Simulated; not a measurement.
# Rh: substituted relatives, part 2 of 3

The structure type of Rh is kept and its elements are changed: Rh → Ir; Rh → Ru. Wanted are volume, gap and formation energy of each.

DFT PBE, scalar-relativistic, plane waves, PAW.

### Step 5. Relaxing cell and atoms (Ir)

The input, input.yaml:

```yaml
crystal:
  lattice:
    - [2.742458533, 0.0, 0.0]
    - [-1.3712292665, 2.3750387584, 0.0]
    - [0.0, 0.0, 8.9220861389]
  atoms:
    - { symbol: Ir, position: [0.0, 0.0, 0.0] }
    - { symbol: Ir, position: [0.3333333333, 0.6666666667, 0.25] }
    - { symbol: Ir, position: [0.0, 0.0, 0.5] }
    - { symbol: Ir, position: [0.6666666667, 0.3333333333, 0.75] }
basis:
  ecutwfc: 420
kpoints:
  mp_grid: { grid: [18, 18, 6] }
hamiltonian:
  xc: pbe
scf:
  occupations: { method: gaussian, width: 0.1 }
output:
  forces: true
  stress: true
  eigenvalues: true
relax:
  adjacent_minimum: "off"
  f_tol: 0.01
  max_steps: 60
  cell: { stress_tol: 0.1 }
```

Run with:

```bash
dft run input.yaml --threads 1 --pin off --max-ram 2560MiB --backend cpu --events-out ev --progress --plain --runs-dir out
```

Output (excerpt; [...] marks lines left out):

```text
Warning: RAYON_NUM_THREADS=1 ignored (pool sized by the plan → 1); use --threads N
[...]
Pseudopotentials: kind: paw
Pseudopotential: Ir, paw, valence charge 17, recommended cutoff 420 eV (normal), Ir.paw
Functional definition: PBE
[...]
Crystal: 4 atoms, lattice volume = 58.114 Å³
Basis set: ecut = 420 eV, 1151 PW (Γ), exchange–correlation on 40×40×120 points (8 copies of the dense FFT grid, shifted against one another)
[...]
  cell:  # Å, volume = 58.1026 Å³
    - [2.739335889342782, 0.0, 0.0]
    - [-1.369667944671391, 2.372334469669288, 0.0]
    - [0.0, 0.0, 8.940753096573374]
  atoms:
    - { symbol: Ir, position: [9.88266068874214e-35, 1.0558654139361499e-36, 1.6864136320006809e-37] }
    - { symbol: Ir, position: [0.33333333333333326, 0.6666666666666666, 0.25] }
    - { symbol: Ir, position: [9.218629807601361e-35, 2.1117308278722993e-37, 0.5] }
    - { symbol: Ir, position: [0.6666666666666666, 0.33333333333333326, 0.75] }
```

Wall time 63 s (1 thread of Arm Neoverse V1, shared host); peak memory 0.5 GiB.

The steps of the relaxation:

```
step  energy from step 1 (eV/cell)  largest force component (eV/Å)  pressure (GPa)  volume (Å³)
   1                        0.0000                          0.0000           -0.08        58.11
   2                        0.0001                          0.0000            0.20        58.07
   3                       -0.0006                          0.0000           -0.02        58.10
   4                       -0.0005                          0.0000           -0.02        58.10
```

Step 1 is the start. Step 4 repeats the geometry before it on a plane-wave basis chosen anew for that cell, so its energy need not be comparable with the rows above. Step 2 was tried and not accepted.

|  | before | after | change |
| --- | --- | --- | --- |
| a (Å) | 2.742 | 2.739 | -0.1 % |
| b (Å) | 2.742 | 2.739 | -0.1 % |
| c (Å) | 8.922 | 8.941 | +0.2 % |
| volume (Å³/atom) | 14.53 | 14.53 | 0.0 % |
| shortest distance (Å) | 2.735 | 2.738 | +0.1 % |
| space group (0.01 Å) | P6_3/mmc | P6_3/mmc | same |

The run keeps the 24 symmetry operations of the start, so it could not have lowered the symmetry.

### Step 6. The substitution Rh → Ru

Ru starts from the relaxed positions of Rh, with all lengths scaled by 1.019, a guess from tabulated radii.

### Step 7. Probe: one point at the start (Ru)

The input, input.yaml:

```yaml
crystal:
  lattice:
    - [2.7627334921, 0.0, 0.0]
    - [-1.3813667461, 2.3925973881, 0.0]
    - [0.0, 0.0, 9.0116992649]
  atoms:
    - { symbol: Ru, position: [0.0, 0.0, 0.0] }
    - { symbol: Ru, position: [0.3333333333, 0.6666666667, 0.25] }
    - { symbol: Ru, position: [0.0, 0.0, 0.5] }
    - { symbol: Ru, position: [0.6666666667, 0.3333333333, 0.75] }
basis:
  ecutwfc: 420
kpoints:
  mp_grid: { grid: [6, 6, 2] }
hamiltonian:
  xc: pbe
scf:
  occupations: { method: gaussian, width: 0.1 }
output:
  forces: true
  stress: true
  eigenvalues: true
```

Run with:

```bash
dft run input.yaml --threads 1 --pin off --max-ram 2560MiB --backend cpu --events-out ev --progress --plain --runs-dir out
```

Output (excerpt; [...] marks lines left out):

```text
[...]
SCF converged after 6 iterations
Free energy (F): -23514.084387 eV
[...]
E sigma→0 (E₀):  -23514.058533 eV
Entropy (-TS):   -0.051707 eV (-12.927 meV/atom)
Fermi energy:    21.017553 eV
[...]
--- Forces (eV/Å), atoms counted from 1 ---
  atom   1  Ru    -0.00000000     0.00000000     0.00000000
  atom   2  Ru     0.00000000     0.00000000     0.00000000
  atom   3  Ru    -0.00000000     0.00000000     0.00000000
  atom   4  Ru     0.00000000     0.00000000     0.00000000
[...]
--- Stress (GPa, compression-positive) ---
      -16.661085      -0.000000       0.000000
        0.000000     -16.661085       0.000000
        0.000000       0.000000     -22.786099
  P = ⅓ Tr σ = -18.7028 GPa (-187.028 kbar)
--- Band table (eV; the first three rows and the last of 14) ---
[...]
```

Wall time 1.6 s (1 thread of Arm Neoverse V1, shared host); peak memory 0.3 GiB.

From the probe: pressure -18.7 GPa, largest force 0.00 eV/Å, gap on this mesh none (metal). With stress or forces this large, a rough relaxation on a coarse mesh goes ahead of the careful one.

### Step 8. Rough relaxation on the coarse mesh (Ru)

input.yaml: that of step 7 with these lines changed.

```diff
@@ -13,3 +13,3 @@
 kpoints:
-  mp_grid: { grid: [6, 6, 2] }
+  mp_grid: { grid: [12, 12, 2] }
 hamiltonian:
@@ -22 +22,6 @@
   eigenvalues: true
+relax:
+  adjacent_minimum: "off"
+  f_tol: 0.05
+  max_steps: 60
+  cell: { stress_tol: 0.5 }
```

Run with:

```bash
dft run input.yaml --threads 1 --pin off --max-ram 2560MiB --backend cpu --events-out ev --progress --plain --runs-dir out
```

Output:

```text
Warning: RAYON_NUM_THREADS=1 ignored (pool sized by the plan → 1); use --threads N
[... 2 set-up lines as earlier in the session ...]
Pseudopotential: Ru, paw, valence charge 16, recommended cutoff 420 eV (normal), Ru.paw
[... 5 set-up lines as earlier in the session ...]
Crystal: 4 atoms, lattice volume = 59.568 Å³
Basis set: ecut = 420 eV, 1165 PW (Γ), exchange–correlation on 40×40×128 points (8 copies of the dense FFT grid, shifted against one another)
Bands: 39, of which v1, the nominal top of the filled ones, is band 32 counted from 1 (31 counted from 0)
[... 1 set-up line as earlier in the session ...]
Space group: P63/mmc (ITA 194), of the structure as read, at distance tolerance 3.9e-5 Å
k-points: 38 of 288
Non-local potential: Ru, projectors of the file, l = 0: 3, l = 1: 2, l = 2: 2, l = 3: 1
[... 1 set-up line as earlier in the session ...]
PAW one-centre angular grid: Ru, 590 points (default); XC on 64 Gauss nodes
[... 3 set-up lines as earlier in the session ...]
SCF iter   1: F=—  HF=-23514.239843 eV  |F-HF|=—  |Δ(HF+E_count)|=         —  Δρ=8.36e-3  dr2=1.19e-2  ethr=1.77e-3  ⟨swp⟩=4.8  Hψ=4645  notcnv=0
preconditioner: auto → Kerker (q_TF=auto, 2.761 Å⁻¹)  [metal: Δε(μ)=0.060 eV  Ē_g=4.631 eV  σ=0.100 eV  W_gap=0.33  n_scr=24 (ndim 8)  ℏωp=27.2 eV  f_vac=0.000  D(μ)=3.97/eV (n_scr^D=50)]
SCF iter   2: F=—  HF=-23514.243440 eV  |F-HF|=—  |Δ(HF+E_count)|=   3.60e-3  Δρ=4.52e-3  dr2=3.61e-3  ethr=1.86e-5  ⟨swp⟩=2.0  Hψ=2966  notcnv=0
SCF iter   3: F=—  HF=-23514.244148 eV  |F-HF|=—  |Δ(HF+E_count)|=   7.09e-4  Δρ=4.95e-4  dr2=8.74e-5  ethr=5.64e-6  ⟨swp⟩=2.6  Hψ=2545  notcnv=0
SCF iter   4: F=—  HF=-23514.244203 eV  |F-HF|=—  |Δ(HF+E_count)|=   5.46e-5  Δρ=1.02e-4  dr2=5.86e-6  ethr=1.37e-7  ⟨swp⟩=2.0  Hψ=1912  notcnv=0
SCF iter   5: F=—  HF=-23514.244202 eV  |F-HF|=—  |Δ(HF+E_count)|=   9.91e-7  Δρ=2.59e-5  dr2=3.10e-7  ethr=9.16e-9  ⟨swp⟩=2.0  Hψ=1761  notcnv=0
SCF iter   6: F=-23514.244202 eV  HF=-23514.244202 eV  |F-HF|=7.44e-9  |Δ(HF+E_count)|=   5.95e-8  Δρ=5.24e-6  dr2=1.62e-8  ethr=1.56e-10  ⟨swp⟩=6.3  Hψ=5746  notcnv=0
SCF 1 converged in 6 iterations: F = -23514.244202 eV  dr2 = 1.62e-8
relax step   1: F+E_penalty+E_count = -23514.24420185 eV  Δ(F+E_penalty+E_count) = +0.000e0 eV  max|allowed force component| = 1.156e-17 eV/Å  Δτ_max = 0.0000 Å  P = -19.558 GPa  Ω = 59.568 Å³  (6 SCF iters, dr2 threshold 1.00e-7 eV, accepted)
Crystal: 4 atoms, lattice volume = 51.915 Å³
Basis set: ecut = 420 eV, 1031 PW (Γ), exchange–correlation on 40×40×128 points (8 copies of the dense FFT grid, shifted against one another)
[... 2 set-up lines as earlier in the session ...]
iter 1 solved again at ethr=6.80e-5 eV; its pass at ethr=3.10e-3 eV (dr2=4.35e-2 eV) is discarded
SCF iter   1: F=—  HF=-23514.332693 eV  |F-HF|=—  |Δ(HF+E_count)|=         —  Δρ=1.04e-2  dr2=4.35e-2  ethr=6.80e-5  ⟨swp⟩=1.1  Hψ=7592  notcnv=0
preconditioner: auto → Kerker (q_TF=auto, 2.825 Å⁻¹)  [metal: Δε(μ)=0.063 eV  Ē_g=5.598 eV  σ=0.100 eV  W_gap=0.34  n_scr=12 (ndim 8)  ℏωp=29.2 eV  f_vac=0.000  D(μ)=3.64/eV (n_scr^D=50)]
SCF iter   2: F=—  HF=-23514.325695 eV  |F-HF|=—  |Δ(HF+E_count)|=   7.00e-3  Δρ=6.01e-3  dr2=1.24e-2  ethr=6.80e-5  ⟨swp⟩=1.9  Hψ=1979  notcnv=0
SCF iter   3: F=—  HF=-23514.324591 eV  |F-HF|=—  |Δ(HF+E_count)|=   1.10e-3  Δρ=9.20e-4  dr2=1.72e-4  ethr=1.94e-5  ⟨swp⟩=2.0  Hψ=2077  notcnv=0
SCF iter   4: F=—  HF=-23514.324618 eV  |F-HF|=—  |Δ(HF+E_count)|=   2.71e-5  Δρ=1.06e-4  dr2=3.42e-6  ethr=2.68e-7  ⟨swp⟩=2.1  Hψ=2500  notcnv=0
iter 5 did not close the SCF: its close was put off for the readings that it lacked (scf_convergence_deferred on its scf_iter line)
SCF iter   5: F=-23514.324619 eV  HF=-23514.324619 eV  |F-HF|=5.37e-9  |Δ(HF+E_count)|=   9.84e-7  Δρ=2.27e-5  dr2=1.71e-7  ethr=5.34e-9  ⟨swp⟩=2.2  Hψ=2411  notcnv=0
SCF iter   6: F=-23514.324619 eV  HF=-23514.324619 eV  |F-HF|=4.51e-10  |Δ(HF+E_count)|=   1.62e-8  Δρ=4.45e-6  dr2=6.84e-9  ethr=2.67e-10  ⟨swp⟩=1.9  Hψ=4487  notcnv=0
SCF 2 converged in 6 iterations: F = -23514.324619 eV  dr2 = 6.84e-9
relax step   2: F+E_penalty+E_count = -23514.32461904 eV  Δ(F+E_penalty+E_count) = -8.042e-2 eV  max|allowed force component| = 5.782e-18 eV/Å  Δτ_max = 0.0000 Å  P = +21.953 GPa  Ω = 51.915 Å³  energy of the carried Pulay correction = +2.913e-3 eV  (6 SCF iters, dr2 threshold 4.00e-7 eV, accepted)
Crystal: 4 atoms, lattice volume = 55.700 Å³
Basis set: ecut = 420 eV, 1091 PW (Γ), exchange–correlation on 40×40×128 points (8 copies of the dense FFT grid, shifted against one another)
iter 1 solved again at ethr=1.63e-5 eV; its pass at ethr=3.10e-3 eV (dr2=1.05e-2 eV) is discarded
SCF iter   1: F=—  HF=-23514.531569 eV  |F-HF|=—  |Δ(HF+E_count)|=         —  Δρ=5.01e-3  dr2=1.07e-2  ethr=1.63e-5  ⟨swp⟩=2.1  Hψ=6473  notcnv=0
preconditioner: auto → Kerker (q_TF=auto, 2.792 Å⁻¹)  [metal: Δε(μ)=0.069 eV  Ē_g=5.061 eV  σ=0.100 eV  W_gap=0.37  n_scr=24 (ndim 8)  ℏωp=28.1 eV  f_vac=0.000  D(μ)=3.76/eV (n_scr^D=50)]
SCF iter   2: F=—  HF=-23514.530489 eV  |F-HF|=—  |Δ(HF+E_count)|=   1.08e-3  Δρ=2.98e-3  dr2=3.24e-3  ethr=1.63e-5  ⟨swp⟩=1.2  Hψ=1545  notcnv=0
SCF iter   3: F=—  HF=-23514.530423 eV  |F-HF|=—  |Δ(HF+E_count)|=   6.61e-5  Δρ=4.32e-4  dr2=4.19e-5  ethr=5.07e-6  ⟨swp⟩=2.0  Hψ=2070  notcnv=0
SCF iter   4: F=—  HF=-23514.530451 eV  |F-HF|=—  |Δ(HF+E_count)|=   2.74e-5  Δρ=7.24e-5  dr2=2.13e-6  ethr=6.54e-8  ⟨swp⟩=2.3  Hψ=2382  notcnv=0
iter 5 did not close the SCF: its close was put off for the readings that it lacked (scf_convergence_deferred on its scf_iter line)
SCF iter   5: F=-23514.530451 eV  HF=-23514.530451 eV  |F-HF|=3.42e-8  |Δ(HF+E_count)|=   7.37e-9  Δρ=2.02e-5  dr2=1.51e-7  ethr=3.33e-9  ⟨swp⟩=2.0  Hψ=2584  notcnv=0
SCF iter   6: F=-23514.530451 eV  HF=-23514.530451 eV  |F-HF|=2.44e-9  |Δ(HF+E_count)|=  3.42e-10  Δρ=4.46e-6  dr2=7.99e-9  ethr=2.36e-10  ⟨swp⟩=1.6  Hψ=4381  notcnv=0
SCF 3 converged in 6 iterations: F = -23514.530451 eV  dr2 = 7.99e-9
relax step   3: F+E_penalty+E_count = -23514.53045061 eV  Δ(F+E_penalty+E_count) = -2.058e-1 eV  max|allowed force component| = 3.469e-17 eV/Å  Δτ_max = 0.0000 Å  P = -2.776 GPa  Ω = 55.700 Å³  energy of the carried Pulay correction = +1.424e-3 eV  (6 SCF iters, dr2 threshold 4.00e-7 eV, accepted)
Crystal: 4 atoms, lattice volume = 55.202 Å³
iter 1 solved again at ethr=3.23e-7 eV; its pass at ethr=3.10e-3 eV (dr2=2.07e-4 eV) is discarded
SCF iter   1: F=—  HF=-23514.535151 eV  |F-HF|=—  |Δ(HF+E_count)|=         —  Δρ=6.89e-4  dr2=2.14e-4  ethr=3.23e-7  ⟨swp⟩=2.0  Hψ=6207  notcnv=0
preconditioner: auto → Kerker (q_TF=auto, 2.796 Å⁻¹)  [metal: Δε(μ)=0.066 eV  Ē_g=5.135 eV  σ=0.100 eV  W_gap=0.36  n_scr=24 (ndim 8)  ℏωp=28.3 eV  f_vac=0.000  D(μ)=3.76/eV (n_scr^D=50)]
SCF iter   2: F=—  HF=-23514.535135 eV  |F-HF|=—  |Δ(HF+E_count)|=   1.54e-5  Δρ=3.99e-4  dr2=6.03e-5  ethr=3.23e-7  ⟨swp⟩=2.1  Hψ=2062  notcnv=0
SCF iter   3: F=—  HF=-23514.535130 eV  |F-HF|=—  |Δ(HF+E_count)|=   4.93e-6  Δρ=6.20e-5  dr2=9.36e-7  ethr=9.43e-8  ⟨swp⟩=2.0  Hψ=2073  notcnv=0
iter 4 did not close the SCF: its close was put off for the readings that it lacked (scf_convergence_deferred on its scf_iter line)
SCF iter   4: F=-23514.535130 eV  HF=-23514.535130 eV  |F-HF|=6.62e-9  |Δ(HF+E_count)|=   1.54e-7  Δρ=7.35e-6  dr2=1.62e-8  ethr=1.46e-9  ⟨swp⟩=2.1  Hψ=2581  notcnv=0
iter 5 did not close the SCF: its close was put off for the readings that it lacked (scf_convergence_deferred on its scf_iter line)
SCF iter   5: F=-23514.535130 eV  HF=-23514.535130 eV  |F-HF|=5.46e-11  |Δ(HF+E_count)|=   7.90e-9  Δρ=1.41e-6  dr2=7.80e-10  ethr=2.54e-11  ⟨swp⟩=2.4  Hψ=2669  notcnv=0
SCF iter   6: F=-23514.535130 eV  HF=-23514.535130 eV  |F-HF|=2.18e-11  |Δ(HF+E_count)|=  1.46e-10  Δρ=4.10e-7  dr2=6.97e-11  ethr=1.22e-12  ⟨swp⟩=1.0  Hψ=3624  notcnv=0
SCF 4 converged in 6 iterations: F = -23514.535130 eV  dr2 = 6.97e-11
relax step   4: F+E_penalty+E_count = -23514.53513043 eV  Δ(F+E_penalty+E_count) = -4.680e-3 eV  max|allowed force component| = 3.932e-17 eV/Å  Δτ_max = 0.0000 Å  P = -0.059 GPa  Ω = 55.202 Å³  energy of the carried Pulay correction = +1.615e-3 eV  (6 SCF iters, dr2 threshold 4.00e-7 eV, accepted)
Basis set: ecut = 420 eV, 1091 PW (Γ), exchange–correlation on 40×40×120 points (8 copies of the dense FFT grid, shifted against one another)
[... 1 set-up line as earlier in the session ...]
iter 1 solved again at ethr=3.94e-8 eV; its pass at ethr=3.10e-3 eV (dr2=2.52e-5 eV) is discarded
SCF iter   1: F=—  HF=-23514.532912 eV  |F-HF|=—  |Δ(HF+E_count)|=         —  Δρ=2.51e-4  dr2=5.72e-6  ethr=3.94e-8  ⟨swp⟩=3.1  Hψ=9226  notcnv=0
preconditioner: auto → Kerker (q_TF=auto, 2.796 Å⁻¹)  [metal: Δε(μ)=0.066 eV  Ē_g=5.133 eV  σ=0.100 eV  W_gap=0.36  n_scr=24 (ndim 8)  ℏωp=28.3 eV  f_vac=0.000  D(μ)=3.76/eV (n_scr^D=50)]
SCF iter   2: F=—  HF=-23514.532957 eV  |F-HF|=—  |Δ(HF+E_count)|=   4.49e-5  Δρ=1.31e-4  dr2=1.42e-6  ethr=8.93e-9  ⟨swp⟩=2.0  Hψ=2696  notcnv=0
SCF iter   3: F=—  HF=-23514.532957 eV  |F-HF|=—  |Δ(HF+E_count)|=   4.91e-7  Δρ=8.92e-6  dr2=1.09e-8  ethr=2.22e-9  ⟨swp⟩=2.2  Hψ=2701  notcnv=0
iter 4 did not close the SCF: its close was put off for the readings that it lacked (scf_convergence_deferred on its scf_iter line)
SCF iter   4: F=-23514.532957 eV  HF=-23514.532957 eV  |F-HF|=7.28e-12  |Δ(HF+E_count)|=   4.27e-9  Δρ=5.71e-7  dr2=1.43e-10  ethr=1.71e-11  ⟨swp⟩=2.0  Hψ=2173  notcnv=0
iter 5 did not close the SCF: its close was put off for the readings that it lacked (scf_convergence_deferred on its scf_iter line)
SCF iter   5: F=-23514.532957 eV  HF=-23514.532957 eV  |F-HF|=0.00e0  |Δ(HF+E_count)|=  2.91e-11  Δρ=1.97e-7  dr2=1.13e-11  ethr=1.00e-12  ⟨swp⟩=2.0  Hψ=1616  notcnv=0
SCF iter   6: F=-23514.532957 eV  HF=-23514.532957 eV  |F-HF|=3.64e-12  |Δ(HF+E_count)|=  3.64e-12  Δρ=2.30e-8  dr2=1.17e-13  ethr=1.00e-12  ⟨swp⟩=1.5  Hψ=3190  notcnv=0
SCF 5 converged in 6 iterations: F = -23514.532957 eV  dr2 = 1.17e-13
relax step   5: F+E_penalty+E_count = -23514.53295733 eV  Δ(F+E_penalty+E_count) = +2.173e-3 eV  max|allowed force component| = 2.776e-17 eV/Å  Δτ_max = 0.0000 Å  P = -0.012 GPa  Ω = 55.202 Å³  stress off target by 9.90e-2 GPa  SCF on the basis re-selected at this cell (its energy is not comparable with the rows above)  (6 SCF iters)
basis re-selected at this cell: Δ(F+E_penalty+E_count) = +2.173e-3 eV, ΔP = +0.047 GPa vs the last step (what re-selecting the basis moved, of the pressure what is left beyond the Pulay correction that the steps carried, after the strain that the cell walked since its last selection, with what the two solves' SCF thresholds leave and, on support functions, any second-order correction that the steps lacked; it is no measure of the basis error at this ecutwfc). The dense FFT grid was sized anew with the basis: this SCF ran on 20×20×60 points, the steps before it on 20×20×64, so part of this shift can come from that change (see relax.cell in the input reference). This SCF's stress stands 9.90e-2 GPa from its target on what of the cell is left free (relax.cell.stress_tol is 5.00e-1 GPa) and its largest allowed force component is 2.78e-17 eV/Å (relax.f_tol is 5.00e-2 eV/Å): within both
SCF converged after 6 iterations
Free energy (F): -23514.532957 eV
Harris-Foulkes:  -23514.532957 eV  (|F-HF|=3.64e-12)
Internal energy: -23514.514151 eV  (E = F + TS)
E sigma→0 (E₀):  -23514.523554 eV
Entropy (-TS):   -0.018806 eV (-4.701 meV/atom)
Fermi energy:    23.046469 eV
--- Per-component energies (eV) ---
  E_band       = -238.032626
  E_kinetic    = 2055.334818
  E_local      = -5097.233383  (includes V_loc(G=0)·N_el)
  E_nonlocal   = 1372.065015
  E_hartree    = 1637.333976
  E_xc         = -761.850575
  E_vxc        = -956.448327  (∫ρ·V_xc dr)
  E_paw        = -13842.756359  (= ΣΔE_a)
  E_vpaw       = -886.417928  (= ΣTr[D̂ρ^β])
  E_aug_tail   = -0.000775  (compensation charges beyond the density's cutoff)
  E_ewald      = -8877.406869
  E_smearing   = -0.018806  (= −TS)
  E_closure    = -0.000000  (closes the sum)
  Σ components = -23514.532957   (vs F -23514.532957, Δ=0.00e0)
--- Forces (eV/Å), atoms counted from 1 ---
  atom   1  Ru    -0.00000000    -0.00000000    -0.00000000
  atom   2  Ru     0.00000000    -0.00000000     0.00000000
  atom   3  Ru    -0.00000000     0.00000000     0.00000000
  atom   4  Ru    -0.00000000     0.00000000    -0.00000000
  max |Σ_I F_I| component: 2.31e-18 eV/Å
--- Stress (GPa, compression-positive) ---
        0.031603       0.000000      -0.000000
        0.000000       0.031603       0.000000
       -0.000000       0.000000      -0.098951
  P = ⅓ Tr σ = -0.0119 GPa (-0.119 kbar)
--- Band table (eV; the first three rows and the last of 38) ---
  k-point 0: bands = ["-50.0299", "-49.9577", "-49.9279", "-49.8545", "-20.4368", "-19.9613", "-19.9068", "-19.5822", "-19.5822", "-19.5189", "-19.5189", "-19.5047", "-19.5047", "-19.4407", "-19.4407", "-19.4087", "15.1664", "17.0082", "17.0103", "17.0154", "20.2585", "20.2632", "20.3209", "20.3209", "20.3738", "20.3738", "20.4919", "20.8349", "20.8349", "20.9503", "20.9503", "22.2917", "22.2917", "22.9985", "22.9985", "23.5957", "23.5957", "24.0484", "24.5229"]
  k-point 1: bands = ["-50.0054", "-50.0054", "-49.8796", "-49.8796", "-20.2922", "-20.2922", "-19.5646", "-19.5646", "-19.5619", "-19.5619", "-19.5619", "-19.5619", "-19.4614", "-19.4614", "-19.4614", "-19.4614", "15.7957", "15.7957", "17.1601", "17.1601", "20.2183", "20.2183", "20.4808", "20.4808", "20.4808", "20.4808", "20.6908", "20.6908", "20.6908", "20.6908", "22.3050", "22.3050", "22.6724", "22.6724", "22.6724", "22.6724", "24.0944", "24.0944", "24.0944"]
  k-point 2: bands = ["-50.0201", "-49.9504", "-49.9205", "-49.8497", "-20.4146", "-19.9677", "-19.9158", "-19.6335", "-19.5987", "-19.5544", "-19.5441", "-19.5312", "-19.5171", "-19.4934", "-19.4487", "-19.4174", "15.4225", "17.2154", "17.2477", "17.2562", "19.8060", "20.0149", "20.1941", "20.2069", "20.3775", "20.5073", "20.5271", "20.9126", "21.0377", "21.0944", "21.1361", "21.9371", "22.0856", "22.7569", "23.0864", "23.3853", "23.5642", "23.7365", "24.5575"]
  k-point 37: bands = ["-49.8335", "-49.8335", "-49.8034", "-49.8034", "-20.2145", "-20.2145", "-20.1689", "-20.1689", "-20.0518", "-20.0518", "-19.9911", "-19.9911", "-19.7029", "-19.7029", "-19.6565", "-19.6565", "17.9917", "17.9917", "18.6954", "18.6954", "19.0705", "19.0705", "19.2247", "19.2247", "20.2998", "20.2998", "20.3190", "20.3190", "21.8951", "21.8951", "22.7198", "22.7198", "24.1459", "24.1459", "24.4684", "24.4684", "30.6751", "30.6751", "30.8011"]
--- Relaxed structure (4 steps of the walk, 4 accepted, 1 SCFs on fresh bases) ---
  F+E_penalty+E_count = -23514.53295733 eV   max|allowed force component| = 2.776e-17 eV/Å   (the final SCF, on the basis selected at the relaxed cell)
  cell:  # Å, volume = 55.2018 Å³
    - [2.697241739036703, 2.8183181086816648e-11, 0.0]
    - [-1.3486208695427588, 2.3358798661394102, 0.0]
    - [0.0, 0.0, 8.761586235250219]
  atoms:
    - { symbol: Ru, position: [-9.781934999000683e-35, 8.175310269749313e-35, 0.0] }
    - { symbol: Ru, position: [0.33333333333333326, 0.6666666666666667, 0.24999999999999997] }
    - { symbol: Ru, position: [-7.135193322544475e-35, 5.093847168009643e-34, 0.49999999999999994] }
    - { symbol: Ru, position: [0.6666666666666666, 0.33333333333333337, 0.7499999999999999] }
```

Wall time 20 s (1 thread of Arm Neoverse V1, shared host); peak memory 0.36 GiB.

The steps of the relaxation:

| step | E - E(step 1) (eV/cell) | largest force component (eV/Å) | pressure (GPa) | volume (Å³) |
| --- | --- | --- | --- | --- |
| 1 | 0.0000 | 0.0000 | -19.56 | 59.57 |
| 2 | -0.0804 | 0.0000 | 21.95 | 51.92 |
| 3 | -0.2862 | 0.0000 | -2.78 | 55.70 |
| 4 | -0.2909 | 0.0000 | -0.06 | 55.20 |
| 5 | -0.2888 | 0.0000 | -0.01 | 55.20 |

Step 1 is the start. Step 5 repeats the geometry before it on a plane-wave basis chosen anew for that cell, so its energy need not be comparable with the rows above.

|  | before | after | change |
| --- | --- | --- | --- |
| a (Å) | 2.763 | 2.697 | -2.4 % |
| b (Å) | 2.763 | 2.697 | -2.4 % |
| c (Å) | 9.012 | 8.762 | -2.8 % |
| volume (Å³/atom) | 14.89 | 13.80 | -7.3 % |
| shortest distance (Å) | 2.760 | 2.688 | -2.6 % |
| space group (0.01 Å) | P6_3/mmc | P6_3/mmc | same |

The run keeps the 24 symmetry operations of the start, so it could not have lowered the symmetry.

[end of part 2 of 3]
